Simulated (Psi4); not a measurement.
**BaF (SMILES [F][Ba]): UHF/def2-TZVPPD (core potential, sweep point 5)**

What is the vertical electron affinity of BaF at UHF/def2-TZVPPD (core potential, sweep point 5)? 

The results are computed with Psi4 1.11.

**What is known from experiment.**

BaF is close to an ion pair, Ba⁺F⁻, with one unpaired electron in a largely non-bonding orbital on barium, so exciting that electron from X ²Σ⁺ to A ²Π changes the bond only a little. The gas-phase values below come from laser absorption by ablated molecules cooled to about 4 K in helium.

For ¹³⁸Ba¹⁹F the harmonic frequency ωₑ falls from 469.4052 ± 0.0034 cm⁻¹ in X to 437.9536 ± 0.0018 cm⁻¹ in A [1]. For ¹³⁶Ba¹⁹F the two are 469.8289 ± 0.0026 and 438.3443 ± 0.0021 cm⁻¹ [1], higher by about 0.4 cm⁻¹, as the lighter mass requires. These constants compare directly with computed harmonic frequencies; the fundamentals lie a few cm⁻¹ lower. The rotational constant Bₑ of the A state is 0.21227 ± 0.00009 cm⁻¹ for ¹³⁸Ba¹⁹F and 0.21274 ± 0.00012 cm⁻¹ for ¹³⁶Ba¹⁹F [1].

The A state of ¹³⁸Ba¹⁹F has a minimum-to-minimum energy Tₑ of 11962.0524 ± 0.0023 cm⁻¹ and a spin-orbit constant of 632.5369 ± 0.0025 cm⁻¹ [1]. Tₑ refers to the centre of the spin-orbit pair. The line from X (v=0, N=1) to A ²Π₁/₂ (v=0, J=1/2, +) is at 11630.0843 ± 0.002 cm⁻¹ [2]; a wavelength of 859.839 nm, quoted from earlier work, belongs to the same transition [5]. The line lies below Tₑ by about 320 cm⁻¹ through spin-orbit coupling and about 16 cm⁻¹ through the change in zero-point energy.

The fluorine nucleus splits the A ²Π₁/₂ (v=0, J=1/2, +) level by 17.7 ± 2.1 MHz [3] or 17.0 ± 1.9 MHz [1], both from saturated absorption. A fit to several such splittings gives A∥ = 60.4 ± 5.4 MHz and A⊥ = −1.4 ± 1.0 MHz [3]. In the formula used there A∥ is divided by 2J+1, so computed constants must follow the same convention. In the ground state (v=0, N=0), two absorption peaks 77 ± 5 MHz apart were found consistent with the F=0 to F=1 interval [2], but the usual value is about 66 MHz, and the peaks are broadened by collisions.

In solid neon at 5 K, fluorescence excitation puts the v=0 to v=0 band centres at 11633.03 ± 0.05 cm⁻¹ for A ²Π₁/₂ and 12257.97 ± 0.03 cm⁻¹ for A ²Π₃/₂ [4]. The first is about 3 cm⁻¹ above its gas-phase position and the second about 4 cm⁻¹ below [4], so neon narrows the spin-orbit interval. The A′ ²Δ₅/₂ bands, at 11074.4 ± 0.4 (v=0) and 11510.6 ± 0.8 cm⁻¹ (v=1), are lowered by 55 to 58 cm⁻¹ [4]. A broad band at 10856 ± 8 cm⁻¹ is assigned to A′ ²Δ₃/₂ (v=1), with a shift of about −300 cm⁻¹ [4]; so large a shift beside the others makes the assignment doubtful.

Sources

[1] "Absorption spectroscopy for laser cooling and high-fidelity detection of barium monofluoride molecules" (2023, arXiv:2307.08312)
[2] "Cold collision and high-resolution spectroscopy of buffer gas cooled BaF Molecule" (2016, arXiv:1612.07449)
[3] "Saturated absorption spectroscopy of buffer-gas-cooled Barium monofluoride molecules" (2022, arXiv:2202.02463)
[4] "BaF molecules in neon ice: trapping, spectroscopy and optical control of electron spins" (2022, arXiv:2207.07279)
[5] "Matrix isolated barium monofluoride: Assembling a sample of BaF molecules for a measurement of the electron electric dipole moment" (2024, arXiv:2410.04591)

This is context; the session makes no direct comparison.

## Step 1: Starting point

BaF has 2 atoms, charge 0, and is taken as a doublet. SMILES: `[F][Ba]`. The shape comes from GFN2-xTB, which is rough for such elements, and wasn't checked as a minimum.

Bond lengths: F1–Ba2 1.980 Å.

## Step 2: The energy at UHF/def2-TZVPPD (core potential, sweep point 5)

File job.dat:

```
memory 1.6 GB

molecule system {
  0 2
  F      0.000000     0.000000     0.000000
  Ba     0.000000     0.000000     1.980320
  units angstrom
  symmetry c1
}

set basis def2-TZVPPD
set reference uhf
set puream true
set scf_type pk
set maxiter 150

energy_value, wavefunction = energy("scf", return_wfn=True)
```

Command:

```
$ psi4 job.dat job.out -n 1
```

job.out:

```text
[...]
    !!!  WARNING: ECP capability is in beta. Please check occupations closely.  !!!
[...]
  Running in c1 symmetry.
[...]
  Nuclear repulsion =   24.049622768188978
[...]
  Multiplicity = 2
[...]
  Nalpha       = 10
  Nbeta        = 9
[...]
    Number of basis functions: 80
[...]
   @UHF iter   1:  -124.54293470239014   -3.17556e-01   6.58263e-03 DIIS/ADIIS
[...]
   @UHF iter   9:  -124.65487784533457   -4.52879e-07   4.33590e-07 DIIS
[...]
   @S^2 Observed:                7.504668279E-01
[...]
    Orbital Energies [Eh]
    ---------------------
    Alpha Occupied:
       1A    -26.209480     2A     -1.612842     3A     -1.475581
       4A     -0.879542     5A     -0.868592     6A     -0.868592
       7A     -0.581257     8A     -0.581257     9A     -0.531624
      10A     -0.155564
    Alpha Virtual:
      11A      0.009212    12A      0.009212    13A      0.024988
      14A      0.059454    15A      0.059454    16A      0.075385
      17A      0.075385    18A      0.077714    19A      0.093549
      20A      0.099816    21A      0.099816    22A      0.128925
      23A      0.178557    24A      0.178557    25A      0.200744
[...]
  @UHF Final Energy:  -124.65487784533457
   => Energetics <=
    Nuclear Repulsion Energy =             24.0496227681889785
    One-Electron Energy =                -230.0457472686285314
    Two-Electron Energy =                  81.3412466551049818
    Total Energy =                       -124.6548778453345676
  UHF NO Occupations:
  HONO-2 :    8  A 1.9999257
  HONO-1 :    9  A 1.9999257
[...]
 Multipole Moments:
 ------------------------------------------------------------------------------------
     Multipole            Electronic (a.u.)      Nuclear  (a.u.)        Total (a.u.)
 ------------------------------------------------------------------------------------
 L = 1.  Multiply by 2.5417464519 to convert [e a0] to [Debye]
 Dipole X            :          0.0000029            0.0000000            0.0000029
 Dipole Y            :          0.0000029            0.0000000            0.0000029
 Dipole Z            :         25.4853598          -25.0709816            0.4143782
 Magnitude           :                                                    0.4143782
[...]
```

It took 2.4 s on 1 thread of Intel Xeon Platinum 8488C (Sapphire Rapids), shared host; peak memory 0.28 GiB.

## Step 3: The singlet anion at the same level

File baf.dat:

```
memory 1600 MB

molecule geom {
  -1 1
  F      0.000000     0.000000     0.000000
  Ba     0.000000     0.000000     1.980320
  units angstrom
  symmetry c1
}

set globals {
  basis def2-TZVPPD
  puream true
  scf_type pk
}

energy('scf')
```

Command:

```
$ psi4 -n 1 baf.dat baf.out
```

baf.out:

```text
[...]
    !!!  WARNING: ECP capability is in beta. Please check occupations closely.  !!!
[...]
  Running in c1 symmetry.
[...]
  Nuclear repulsion =   24.049622768188978
[...]
  Multiplicity = 1
[...]
  Nalpha       = 10
  Nbeta        = 10
[...]
    Number of basis functions: 80
[...]
   @RHF iter   1:  -124.51574339982362   -2.90365e-01   6.66407e-03 ADIIS/DIIS
[...]
   @RHF iter   8:  -124.64939535123777   -9.04071e-07   9.00230e-07 DIIS
[...]
    Orbital Energies [Eh]
    ---------------------
    Doubly Occupied:
       1A    -26.073511     2A     -1.465034     3A     -1.333939
       4A     -0.731279     5A     -0.715224     6A     -0.715224
       7A     -0.446199     8A     -0.446199     9A     -0.393164
      10A     -0.001337
[...]
  @RHF Final Energy:  -124.64939535123777
   => Energetics <=
    Nuclear Repulsion Energy =             24.0496227681889785
    One-Electron Energy =                -232.7561753996197069
    Two-Electron Energy =                  84.0571572801929534
    Total Energy =                       -124.6493953512377715
[...]
 Multipole Moments:
 ------------------------------------------------------------------------------------
     Multipole            Electronic (a.u.)      Nuclear  (a.u.)        Total (a.u.)
 ------------------------------------------------------------------------------------
 L = 1.  Multiply by 2.5417464519 to convert [e a0] to [Debye]
 Dipole X            :         -0.0000002            0.0000000           -0.0000002
 Dipole Y            :         -0.0000002            0.0000000           -0.0000002
 Dipole Z            :         23.4856728          -25.0709816           -1.5853088
 Magnitude           :                                                    1.5853088
[...]
```

Wall time 2.3 s (1 thread of Intel Xeon Platinum 8488C (Sapphire Rapids), shared host); peak memory 0.28 GiB.

## Step 4: What came out

At UHF/def2-TZVPPD (core potential, sweep point 5):

| quantity | value |
| --- | --- |
| doublet BaF: total energy | -124.65488 Eh |
| doublet BaF: dipole moment | 1.05 D |
| doublet BaF: HOMO energy (highest over α and β) | -4.23 eV |
| doublet BaF: LUMO energy (lowest over α and β) | 0.25 eV |
| doublet BaF: ⟨S²⟩ | 0.750 |
| singlet anion: total energy | -124.64940 Eh |
| singlet anion: HOMO energy | -0.04 eV |
| singlet anion: LUMO energy | 3.23 eV |
| singlet anion: HOMO–LUMO gap (to an unbound level, set by the basis) | 3.26 eV |
| vertical electron affinity (to the singlet anion) | -0.149 eV |

**Reading.** The anion lies 0.15 eV (3.4 kcal/mol) above the neutral: the electron isn't bound at this level, and such a value depends on the basis. Hartree–Fock misses the correlation that binds many anions.
